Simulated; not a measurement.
**CH6Ge (triplet): geometry optimisation**

Aim: relax a generated start of CH6Ge (triplet) and see which bonds hold.

Computed with an electronic-structure code, Gaussian basis. Level: UKS PBE0/def2-TZVP.

## (1) Starting geometry

8 atoms, charge 0, spin multiplicity 3.

Atoms are counted from 1 here; the program's logs count them from 0.

Bond lengths: Ge1–C2 2.052 Å, Ge1–H3 1.682 Å, Ge1–H4 1.922 Å, Ge1–H5 1.606 Å, C2–H6 1.083 Å, C2–H7 1.083 Å, C2–H8 1.084 Å. Angles: C2–Ge1–H3 92.9°, C2–Ge1–H4 84.0°, C2–Ge1–H5 115.4°, H3–Ge1–H4 155.7°, H3–Ge1–H5 86.4°, H4–Ge1–H5 73.4°, Ge1–C2–H6 111.9°, Ge1–C2–H7 109.0°, Ge1–C2–H8 105.4°, H6–C2–H7 110.3°, H6–C2–H8 110.0°, H7–C2–H8 110.2°.

As a file:

```
Ge   -0.33812    0.04463    0.06059
C     1.69239   -0.14611   -0.16948
H    -0.38543    1.49039   -0.79719
H    -0.28984   -1.86547    0.27293
H    -1.22729   -0.57165   -1.12602
H     2.11223   -0.86355    0.52399
H     2.15557    0.82356   -0.03254
H     1.83573   -0.48848   -1.18828
```

The start was built by rule and, where that kept it together, relaxed with GFN2-xTB. Sticks and bond lists go by distance. No spin-orbit coupling is included. 

## (2) The run

Input file in.yaml:

```yaml
crystal:
  periodic: [false, false, false]
  atoms:
    - {symbol: Ge, position_ang: [-0.338122, 0.044629, 0.060591]}
    - {symbol: C, position_ang: [1.692392, -0.146115, -0.169481]}
    - {symbol: H, position_ang: [-0.385427, 1.490394, -0.797186]}
    - {symbol: H, position_ang: [-0.289842, -1.865471, 0.272927]}
    - {symbol: H, position_ang: [-1.227288, -0.571646, -1.126018]}
    - {symbol: H, position_ang: [2.112227, -0.863552, 0.523986]}
    - {symbol: H, position_ang: [2.155571, 0.823563, -0.032538]}
    - {symbol: H, position_ang: [1.835732, -0.488478, -1.188277]}
basis:
  gaussian: {orbitals: def2-TZVP}
magnetization: {spin_polarized: true, initial_magnetization: 2}
hamiltonian: {xc: pbe0}
relax: {f_tol: 0.004, max_steps: 80}
```

The run is started by

```
> dft run in.yaml --threads 1 --pin off --events-out ev --progress --plain --max-ram 2176MiB
```

Standard output:

```text
Functional definition: PBE0
  name "PBE0"
  cite "Adamo & Barone, J. Chem. Phys. 110, 6158 (1999) doi:10.1063/1.478522"
  cite "Perdew, Burke & Ernzerhof, Phys. Rev. Lett. 77, 3865 (1996) doi:10.1103/PhysRevLett.77.3865"
  parent pbe
  parameter a = 0.25
  parameter kappa = 0.804
  parameter beta = 0.06672455060314922
  exchange = (1 - a)*pbe_x(kappa = kappa, mu = beta*pi^2/3) + a*exact_x
  correlation = pbe_c(beta = beta)
845 factors; their error is unknown
mean field evaluation 1: about -57634.2725 eV, gradient 3.6e1 eV
mean field evaluation 2: about -57627.8636 eV, gradient 4.6e1 eV
mean field evaluation 4: about -57640.1500 eV, gradient 1.4e0 eV
mean field evaluation 8: about -57640.1668 eV, gradient 8.4e-2 eV
mean field evaluation 16: about -57640.4334 eV, gradient 1.2e-4 eV
mean field -57640.43336886 eV, -2118.2468562165 hartree, gradient 5.0e-5 eV, S^2 2.013497; 0 other end points of the search recorded, 0 dependent functions left out
the calculation of the forces begins
reference -57640.43339617 eV, -2118.2468572201 hartree; 23, 21 occupied and 92, 94 virtual orbitals, 845 factors
relax step   1: F+E_penalty+E_count = -57640.43336886 eV  Δ(F+E_penalty+E_count) = +0.000e0 eV  max|allowed force component| = 1.387e0 eV/Å  Δτ_max = 0.0000 Å  (32 SCF iters, accepted)
these checks for a lower state are left out or cut short: starts, cluster_reference, orbital_swaps, neighbouring_geometries, increment
845 factors; their error is unknown
mean field -57640.60956778 eV, -2118.2533314075 hartree, gradient 2.2e-5 eV, S^2 2.008385; 0 other end points of the search recorded, 0 dependent functions left out
the calculation of the forces begins
reference -57640.60959505 eV, -2118.2533324098 hartree; 23, 21 occupied and 92, 94 virtual orbitals, 845 factors
relax step   2: F+E_penalty+E_count = -57640.60956778 eV  Δ(F+E_penalty+E_count) = -1.762e-1 eV  max|allowed force component| = 5.774e-1 eV/Å  Δτ_max = 0.1940 Å  (33 SCF iters, accepted)
these checks for a lower state are left out or cut short: starts, cluster_reference, orbital_swaps, neighbouring_geometries, increment
845 factors; their error is unknown
mean field evaluation 32: about -57640.6778 eV, gradient 2.5e-5 eV
mean field -57640.67776811 eV, -2118.2558377234 hartree, gradient 2.5e-5 eV, S^2 2.006659; 0 other end points of the search recorded, 0 dependent functions left out
the calculation of the forces begins
reference -57640.67779536 eV, -2118.2558387248 hartree; 23, 21 occupied and 92, 94 virtual orbitals, 845 factors
relax step   3: F+E_penalty+E_count = -57640.67776811 eV  Δ(F+E_penalty+E_count) = -6.820e-2 eV  max|allowed force component| = 4.001e-1 eV/Å  Δτ_max = 0.1087 Å  (33 SCF iters, accepted)
[... from here on, the SCF cycles and remarks between the steps are left out ...]
relax step   4: F+E_penalty+E_count = -57640.80329081 eV  Δ(F+E_penalty+E_count) = -1.255e-1 eV  max|allowed force component| = 4.286e-1 eV/Å  Δτ_max = 0.1947 Å  (32 SCF iters, accepted)
relax step   5: F+E_penalty+E_count = -57640.90372406 eV  Δ(F+E_penalty+E_count) = -1.004e-1 eV  max|allowed force component| = 3.256e-1 eV/Å  Δτ_max = 0.1998 Å  (31 SCF iters, accepted)
relax step   6: F+E_penalty+E_count = -57640.95519200 eV  Δ(F+E_penalty+E_count) = -5.147e-2 eV  max|allowed force component| = 5.082e-1 eV/Å  Δτ_max = 0.1952 Å  (32 SCF iters, accepted)
relax step   7: F+E_penalty+E_count = -57641.00416625 eV  Δ(F+E_penalty+E_count) = -4.897e-2 eV  max|allowed force component| = 3.309e-1 eV/Å  Δτ_max = 0.2000 Å  (30 SCF iters, accepted)
relax step   8: F+E_penalty+E_count = -57641.03077415 eV  Δ(F+E_penalty+E_count) = -2.661e-2 eV  max|allowed force component| = 1.323e-1 eV/Å  Δτ_max = 0.1948 Å  (30 SCF iters, accepted)
relax step   9: F+E_penalty+E_count = -57641.04320864 eV  Δ(F+E_penalty+E_count) = -1.243e-2 eV  max|allowed force component| = 4.760e-2 eV/Å  Δτ_max = 0.1998 Å  (32 SCF iters, accepted)
relax step  10: F+E_penalty+E_count = -57641.05016436 eV  Δ(F+E_penalty+E_count) = -6.956e-3 eV  max|allowed force component| = 1.078e-1 eV/Å  Δτ_max = 0.1999 Å  (33 SCF iters, accepted)
relax step  11: F+E_penalty+E_count = -57641.04470014 eV  Δ(F+E_penalty+E_count) = +5.464e-3 eV  max|allowed force component| = 7.770e-1 eV/Å  Δτ_max = 0.1995 Å  (32 SCF iters, rejected (line search))
relax step  12: F+E_penalty+E_count = -57641.05275059 eV  Δ(F+E_penalty+E_count) = -2.586e-3 eV  max|allowed force component| = 3.602e-2 eV/Å  Δτ_max = 0.0998 Å  (32 SCF iters, accepted)
relax step  13: F+E_penalty+E_count = -57641.05410455 eV  Δ(F+E_penalty+E_count) = -1.354e-3 eV  max|allowed force component| = 3.364e-2 eV/Å  Δτ_max = 0.0975 Å  (30 SCF iters, accepted)
relax step  14: F+E_penalty+E_count = -57641.05498440 eV  Δ(F+E_penalty+E_count) = -8.798e-4 eV  max|allowed force component| = 7.144e-2 eV/Å  Δτ_max = 0.1459 Å  (31 SCF iters, accepted)
relax step  15: F+E_penalty+E_count = -57641.05545178 eV  Δ(F+E_penalty+E_count) = -4.674e-4 eV  max|allowed force component| = 3.145e-2 eV/Å  Δτ_max = 0.0192 Å  (27 SCF iters, accepted)
relax step  16: F+E_penalty+E_count = -57641.05558672 eV  Δ(F+E_penalty+E_count) = -1.349e-4 eV  max|allowed force component| = 3.349e-3 eV/Å  Δτ_max = 0.0263 Å  (28 SCF iters, accepted)
relax step  17: F+E_penalty+E_count = -57641.05567555 eV  Δ(F+E_penalty+E_count) = -8.883e-5 eV  max|allowed force component| = 1.182e-2 eV/Å  Δτ_max = 0.0614 Å  (26 SCF iters, accepted)
relax step  18: F+E_penalty+E_count = -57641.05569327 eV  Δ(F+E_penalty+E_count) = -1.771e-5 eV  max|allowed force component| = 1.678e-2 eV/Å  Δτ_max = 0.0254 Å  (27 SCF iters, accepted)
relax step  19: F+E_penalty+E_count = -57641.05570347 eV  Δ(F+E_penalty+E_count) = -1.020e-5 eV  max|allowed force component| = 7.481e-3 eV/Å  Δτ_max = 0.0178 Å  (27 SCF iters, accepted)
relax step  20: F+E_penalty+E_count = -57641.05571035 eV  Δ(F+E_penalty+E_count) = -6.884e-6 eV  max|allowed force component| = 7.531e-3 eV/Å  Δτ_max = 0.0035 Å  (25 SCF iters, accepted)
relax step  21: F+E_penalty+E_count = -57641.05572010 eV  Δ(F+E_penalty+E_count) = -9.754e-6 eV  max|allowed force component| = 4.225e-3 eV/Å  Δτ_max = 0.0079 Å  (26 SCF iters, accepted)
relax step  22: F+E_penalty+E_count = -57641.05574516 eV  Δ(F+E_penalty+E_count) = -2.506e-5 eV  max|allowed force component| = 9.794e-3 eV/Å  Δτ_max = 0.0202 Å  (30 SCF iters, accepted)
relax step  23: F+E_penalty+E_count = -57641.05580176 eV  Δ(F+E_penalty+E_count) = -5.660e-5 eV  max|allowed force component| = 2.622e-2 eV/Å  Δτ_max = 0.0946 Å  (32 SCF iters, accepted)
relax step  24: F+E_penalty+E_count = -57641.05583953 eV  Δ(F+E_penalty+E_count) = -3.777e-5 eV  max|allowed force component| = 8.018e-3 eV/Å  Δτ_max = 0.0067 Å  (25 SCF iters, accepted)
relax step  25: F+E_penalty+E_count = -57641.05584726 eV  Δ(F+E_penalty+E_count) = -7.737e-6 eV  max|allowed force component| = 4.094e-3 eV/Å  Δτ_max = 0.0109 Å  (32 SCF iters, accepted)
relax step  26: F+E_penalty+E_count = -57641.05585903 eV  Δ(F+E_penalty+E_count) = -1.177e-5 eV  max|allowed force component| = 5.285e-3 eV/Å  Δτ_max = 0.0160 Å  (30 SCF iters, accepted)
relax step  27: F+E_penalty+E_count = -57641.05586373 eV  Δ(F+E_penalty+E_count) = -4.702e-6 eV  max|allowed force component| = 1.192e-2 eV/Å  Δτ_max = 0.0270 Å  (30 SCF iters, accepted)
relax step  28: F+E_penalty+E_count = -57641.05587420 eV  Δ(F+E_penalty+E_count) = -1.046e-5 eV  max|allowed force component| = 8.811e-3 eV/Å  Δτ_max = 0.0052 Å  (25 SCF iters, accepted)
relax step  29: F+E_penalty+E_count = -57641.05588074 eV  Δ(F+E_penalty+E_count) = -6.542e-6 eV  max|allowed force component| = 3.937e-3 eV/Å  Δτ_max = 0.0023 Å  (25 SCF iters, accepted)
relax step  30: F+E_penalty+E_count = -57641.05589149 eV  Δ(F+E_penalty+E_count) = -1.075e-5 eV  max|allowed force component| = 3.789e-3 eV/Å  Δτ_max = 0.0141 Å  (31 SCF iters, accepted)
relax step  31: F+E_penalty+E_count = -57641.05590083 eV  Δ(F+E_penalty+E_count) = -9.342e-6 eV  max|allowed force component| = 5.766e-3 eV/Å  Δτ_max = 0.0235 Å  (30 SCF iters, accepted)
relax step  32: F+E_penalty+E_count = -57641.05590468 eV  Δ(F+E_penalty+E_count) = -3.845e-6 eV  max|allowed force component| = 7.221e-3 eV/Å  Δτ_max = 0.0138 Å  (30 SCF iters, accepted)
these checks for a lower state are left out or cut short: starts, cluster_reference, orbital_swaps, neighbouring_geometries, increment
845 factors; their error is unknown
mean field -57641.05590819 eV, -2118.2697341150 hartree, gradient 1.3e-5 eV, S^2 2.001937; 0 other end points of the search recorded, 0 dependent functions left out
the calculation of the forces begins
reference -57641.05593993 eV, -2118.2697352813 hartree; 23, 21 occupied and 92, 94 virtual orbitals, 845 factors
relax step  33: F+E_penalty+E_count = -57641.05590819 eV  Δ(F+E_penalty+E_count) = -3.511e-6 eV  max|allowed force component| = 2.982e-3 eV/Å  Δτ_max = 0.0065 Å  (25 SCF iters, accepted)
845 factors; their error is unknown
mean field -57641.05590819 eV, -2118.2697341150 hartree, gradient 1.8e-5 eV, S^2 2.001937; 1 other end points of the search recorded, 0 dependent functions left out
the calculation of the forces begins
reference -57641.05593993 eV, -2118.2697352813 hartree; 23, 21 occupied and 92, 94 virtual orbitals, 845 factors
Total energy: -57641.05593993 eV, -2118.2697352813 hartree
Atom 0 at    -0.237182     0.575080    -0.219363 Å, force    -0.001540     0.000407     0.000004 eV/Å
Atom 1 at     1.646954     0.036582    -0.263283 Å, force     0.002982    -0.000157     0.001256 eV/Å
Atom 2 at    -0.447740     1.940766    -0.913264 Å, force    -0.000163    -0.000940     0.000000 eV/Å
Atom 3 at    -0.285478    -3.442684     0.651603 Å, force     0.000138    -0.000353     0.000106 eV/Å
Atom 4 at    -1.142490    -0.487636    -0.884055 Å, force     0.000276     0.001199    -0.000076 eV/Å
Atom 5 at     1.779336    -0.918086     0.245867 Å, force    -0.000606     0.000647    -0.000938 eV/Å
Atom 6 at     2.266095     0.788161     0.226514 Å, force    -0.000730    -0.000195    -0.000214 eV/Å
Atom 7 at     1.975748    -0.068859    -1.300015 Å, force    -0.000357    -0.000607    -0.000138 eV/Å
Dipole moment:     0.165372    -0.051739     0.002768 e Å
```

Run time: 3.5 min. Hardware: 1 thread of Arm Neoverse V1, shared host; peak memory 0.25 GiB.

Step by step: (the energy doesn't fall at every step)

| step | energy from step 1 (eV) | largest force component (eV/Å) |
| --- | --- | --- |
| 1 | 0.0000 | 1.3866 |
| 2 | -0.1762 | 0.5774 |
| 3 | -0.2444 | 0.4001 |
| 4 | -0.3699 | 0.4286 |
| 5 | -0.4704 | 0.3256 |
| 6 | -0.5218 | 0.5082 |
| 7 | -0.5708 | 0.3309 |
| 8 | -0.5974 | 0.1323 |
| 9 | -0.6098 | 0.0476 |
| 10 | -0.6168 | 0.1078 |
| 11 | -0.6113 | 0.7770 |
| 12 | -0.6194 | 0.0360 |
| 13 | -0.6207 | 0.0336 |
| 14 | -0.6216 | 0.0714 |
| 15 | -0.6221 | 0.0315 |
| 16 | -0.6222 | 0.0033 |
| 17 | -0.6223 | 0.0118 |
| 18 | -0.6223 | 0.0168 |
| 19 | -0.6223 | 0.0075 |
| 20 | -0.6223 | 0.0075 |
| 21 | -0.6224 | 0.0042 |
| 22 | -0.6224 | 0.0098 |
| 23 | -0.6224 | 0.0262 |
| 24 | -0.6225 | 0.0080 |
| 25 | -0.6225 | 0.0041 |
| 26 | -0.6225 | 0.0053 |
| 27 | -0.6225 | 0.0119 |
| 28 | -0.6225 | 0.0088 |
| 29 | -0.6225 | 0.0039 |
| 30 | -0.6225 | 0.0038 |
| 31 | -0.6225 | 0.0058 |
| 32 | -0.6225 | 0.0072 |
| 33 | -0.6225 | 0.0030 |

The force was under the threshold of 0.004 eV/Å already at step 16, but the program went on to step 33.

Close pairs (by a distance rule), those that changed most:

```csv
bond,before (Å),after (Å),change (Å)
Ge1–H4,1.922,4.111,+2.189
Ge1–H3,1.682,1.546,-0.135
Ge1–C2,2.052,1.960,-0.092
Ge1–H5,1.606,1.546,-0.060
C2–H8,1.084,1.093,+0.008
C2–H6,1.083,1.090,+0.007
C2–H7,1.083,1.090,+0.007
```

Mulliken charges at the end point, from the report:

| atom | value (e) |
| --- | --- |
| Ge1 | 0.03 |
| C2 | -0.49 |
| H3 | 0.01 |
| H4 | 0.00 |
| H5 | 0.00 |
| H6 | 0.15 |
| H7 | 0.15 |
| H8 | 0.15 |

At the end: Bond lengths: Ge1–C2 1.960 Å, Ge1–H3 1.546 Å, Ge1–H5 1.546 Å, C2–H6 1.090 Å, C2–H7 1.090 Å, C2–H8 1.093 Å. Angles: C2–Ge1–H3 111.3°, C2–Ge1–H5 111.4°, H3–Ge1–H5 109.5°, Ge1–C2–H6 110.3°, Ge1–C2–H7 110.3°, Ge1–C2–H8 109.7°, H6–C2–H7 109.0°, H6–C2–H8 108.8°, H7–C2–H8 108.8°.

## (3) Summary of results

| quantity | value |
| --- | --- |
| steps | 33 |
| energy gained | 0.623 eV |
| shift from the start (rms) | 0.682 Å |
| total energy | -57641.0559 eV |
| dipole moment | 0.83 D |
| ⟨S²⟩ | 2.002 |

By distance, Ge1–H4 opened. Ge1–H4 went from 1.922 to 4.111 Å. No vibrations were run, so this is a stationary point, not a proven minimum, and this spin need not be the ground state's.
